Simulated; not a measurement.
**InH3+ (doublet): one geometry, many settings at angle H3–In1–H4 = 138.2°**

What do other methods and options give for InH3+ (doublet) at this geometry, and how long do they take?

The runs use an electronic-structure code, Gaussian basis; the settings change from run to run.

32 further runs of the same task are left out: 16 for a known fault of the program, 2 for a mislabelled method, 11 that didn't finish, 3 set aside as unsound or not needed.

## 1. The system

The geometry derives from a PBE0/def2-TZVP stationary point (not a proven minimum). One angle is set to the value named; bond lengths are kept. No spin-orbit coupling is included. Elements past krypton take def2 core potentials.

4 atoms, charge 1, spin multiplicity 2.

Atoms are counted from 1 here; the program's logs count them from 0.

Bond lengths: In1–H3 1.669 Å, In1–H4 1.668 Å. Angles: H3–In1–H4 138.2°.

## 2. CISDT/def2-SVP

File in.yaml:

```yaml
crystal:
  periodic: [false, false, false]
  atoms:
    - {symbol: In, position_ang: [0.000000, -0.009938, 0.000298]}
    - {symbol: H, position_ang: [0.000000, 2.341901, -0.068690]}
    - {symbol: H, position_ang: [0.000000, -0.649780, -1.540651]}
    - {symbol: H, position_ang: [0.000000, -0.560003, 1.575396]}
basis:
  gaussian: {orbitals: def2-SVP}
total_charge: 1
magnetization: {spin_polarized: false, initial_magnetization: 1}
correlation: {active_space: {ras: {orbitals: [2, 1, 29], electrons: 5, max_holes: 3, max_particles: 3}, fixed_orbitals: true}}
output: {forces: true}
```

Started as:

```
$ dft run in.yaml --threads 1 --pin off --events-out ev --progress --plain --max-ram 2393MiB
```

Log:

```text
Functional definition: HF
  name "HF"
  cite "Fock, Z. Phys. 61, 126 (1930) doi:10.1007/BF01340294"
  parent pbe
  exchange = exact_x
  correlation = 0
492 factors; integrals over basis functions are off by at most 6.8e-4 eV
mean field evaluation 1: about -5184.6520 eV, gradient 8.9e0 eV
mean field evaluation 2: about -5184.6680 eV, gradient 8.9e0 eV
mean field evaluation 4: about -5185.7632 eV, gradient 8.3e-1 eV
mean field evaluation 8: about -5185.7669 eV, gradient 1.6e-1 eV
mean field -5185.76721059 eV, -190.5734299499 hartree, gradient 3.9e-6 eV, S^2 0.750000; 0 other end points of the search recorded, 0 dependent functions left out
reference -5185.76721059 eV, -190.5734299499 hartree; 12, 11 occupied and 29, 30 virtual orbitals, 492 factors
state -5187.52522336 eV, -190.6380357276 hartree
the calculation of the forces begins
Total energy: -5187.52522336 eV, -190.6380357276 hartree
Atom 0 at     0.000000    -0.009938     0.000298 Å, force     0.000000    -0.728877     0.019226 eV/Å
Atom 1 at     0.000000     2.341901    -0.068690 Å, force    -0.000000    -0.025585     0.000787 eV/Å
Atom 2 at     0.000000    -0.649780    -1.540651 Å, force     0.000000     0.350566    -0.945445 eV/Å
Atom 3 at     0.000000    -0.560003     1.575396 Å, force    -0.000000     0.403897     0.925432 eV/Å
Dipole moment:    -0.000000     0.402417    -0.011676 e Å
```

Wall time 1.7 s (1 thread of Arm Neoverse V2, shared host).

From the report: 82,696 determinants.

## 3. CCSD/def2-SVP

in.yaml: that of step 2 with these lines changed.

```diff
@@ -11,3 +11,4 @@
 magnetization: {spin_polarized: false, initial_magnetization: 1}
-correlation: {active_space: {ras: {orbitals: [2, 1, 29], electrons: 5, max_holes: 3, max_particles: 3}, fixed_orbitals: true}}
+hamiltonian: {xc: {name: r2SCAN}}
+correlation: {method: ccsd, electrons: valence}
 output: {forces: true}
```

Launched as before.

Log, cut to the lines that bear on the results:

```text
Functional definition: r2SCAN
  name "r2SCAN"
  cite "Furness, Kaplan, Ning, Perdew & Sun, J. Phys. Chem. Lett. 11, 8208 (2020) doi:10.1021/acs.jpclett.0c02405"
  cite "Furness, Kaplan, Ning, Perdew & Sun, J. Phys. Chem. Lett. 11, 9248 (2020) doi:10.1021/acs.jpclett.0c03077"
  parent r2scan
[...]
492 factors; integrals over basis functions are off by at most 6.8e-4 eV
[...]
mean field -5213.16901810 eV, -191.5804278021 hartree, gradient 4.3e-6 eV, S^2 0.750000; 1 other end points of the search recorded, 0 dependent functions left out
[...]
4 core orbitals not correlated: weight in the atoms' cores, before any rotation towards them, 1.000 or more for the frozen orbitals, at most 0.000 for the correlated occupied ones
reference -5185.27959695 eV, -190.5555104792 hartree; 8, 7 occupied and 29, 30 virtual orbitals, 492 factors
second order -2.32531419 eV of doubles, -0.34458318 eV of singles
cycle   1  -2.89200555 eV  change   -2.3e-1 eV  update   5.5e-2
[...]
cycle  11  -3.05498119 eV  change   -1.1e-6 eV  update   3.0e-6
[...]
Total energy: -5188.33457814 eV, -190.6677789673 hartree
Atom 0 at     0.000000    -0.009938     0.000298 Å, force     0.000000    -0.925413     0.024969 eV/Å
Atom 1 at     0.000000     2.341901    -0.068690 Å, force    -0.000000    -0.061800     0.001863 eV/Å
Atom 2 at     0.000000    -0.649780    -1.540651 Å, force    -0.000000     0.474630    -0.680690 eV/Å
Atom 3 at     0.000000    -0.560003     1.575396 Å, force     0.000000     0.512583     0.653859 eV/Å
Dipole moment:     0.000000     0.395228    -0.011471 e Å
```

Run time: 6 s. Hardware: 1 thread of Arm Neoverse V2, shared host.

From the report: correlation -3.0550 eV; T1 0.024; largest double amplitude 0.05. The orbitals are Kohn-Sham ones, so correlation energy and T1 don't compare with those on Hartree-Fock orbitals.

## 4. CCSDT(Q)/B on ROHF/def2-SVPD

in.yaml: that of step 3 with these lines changed.

```diff
@@ -8,7 +8,7 @@
 basis:
-  gaussian: {orbitals: def2-SVP}
+  gaussian: {orbitals: def2-SVPD}
 total_charge: 1
 magnetization: {spin_polarized: false, initial_magnetization: 1}
-hamiltonian: {xc: {name: r2SCAN}}
-correlation: {method: ccsd, electrons: valence}
+hamiltonian: {pseudopotentials: {relativity: scalar}}
+correlation: {method: ccsdt_q_b, electrons: outside_noble_gas}
 output: {forces: true}
```

Launched as before.

Log, cut to the lines that bear on the results:

```text
Functional definition: HF
  name "HF"
  cite "Fock, Z. Phys. 61, 126 (1930) doi:10.1007/BF01340294"
  parent pbe
[...]
1138 factors; integrals over basis functions are off by at most 1.7e-7 eV
[...]
mean field -5185.80638859 eV, -190.5748697149 hartree, gradient 1.0e-6 eV, S^2 0.750000; 0 other end points of the search recorded, 0 dependent functions left out
[...]
9 core orbitals not correlated: weight in the atoms' cores, before any rotation towards them, 0.994 or more for the frozen orbitals, at most 0.004 for the correlated occupied ones
reference -5185.80638859 eV, -190.5748697149 hartree; 3, 2 occupied and 44, 45 virtual orbitals, 1138 factors
second order -1.35259050 eV of doubles, -0.00421423 eV of singles
cycle   1  -1.66961989 eV  change   -3.1e-1 eV  update   5.1e-2
[...]
cycle  15  -1.86437398 eV  change    3.9e-7 eV  update   4.7e-7
perturbative correction -0.00044974 eV, -0.0000165276 hartree
[...]
Total energy: -5187.67121231 eV, -190.6434007226 hartree
Relativity: scalar
Atom 0 at     0.000000    -0.009938     0.000298 Å, force     0.000000    -0.741806     0.019708 eV/Å
Atom 1 at     0.000000     2.341901    -0.068690 Å, force     0.000000     0.016667    -0.000461 eV/Å
Atom 2 at     0.000000    -0.649780    -1.540651 Å, force    -0.000000     0.335482    -0.959439 eV/Å
Atom 3 at     0.000000    -0.560003     1.575396 Å, force     0.000000     0.389658     0.940192 eV/Å
Dipole moment:    -0.000000     0.423248    -0.012298 e Å
```

It took 66 s on 1 thread of Arm Neoverse V2, shared host; peak memory 1.5 GiB.

From the report: correlation -1.8648 eV; T1 0.019; largest double amplitude 0.05.

## 5. The runs in one table

Where basis and cores are those of an earlier FCI/def2-SVP run (-5187.5641 eV), and the state is the same kind, the miss against it is given.

```csv
level,correlated,functions,energy (eV),from FCI (meV),time
CISDT/def2-SVP,outside noble gas,41,-5187.5252,38.9,1.7 s
CCSD/def2-SVP (on r2SCAN orbitals),valence,41,-5188.3346,,6 s
CCSDT(Q)/B on ROHF/def2-SVPD (relativity set),outside noble gas,56,-5187.6712,,66 s
```

## 6. What came out

| quantity | value |
| --- | --- |
| runs | 3 |
| quickest | CISDT/def2-SVP, 1.7 s |
| slowest | CCSDT(Q)/B on ROHF/def2-SVPD (relativity set), 66 s |

Total energies in different bases, with other cores or another treatment of relativity can't be set against each other. CCSDT(Q)/B on ROHF/def2-SVPD (relativity set) took 39 times as long as CISDT/def2-SVP; the jobs differ in more than the method.
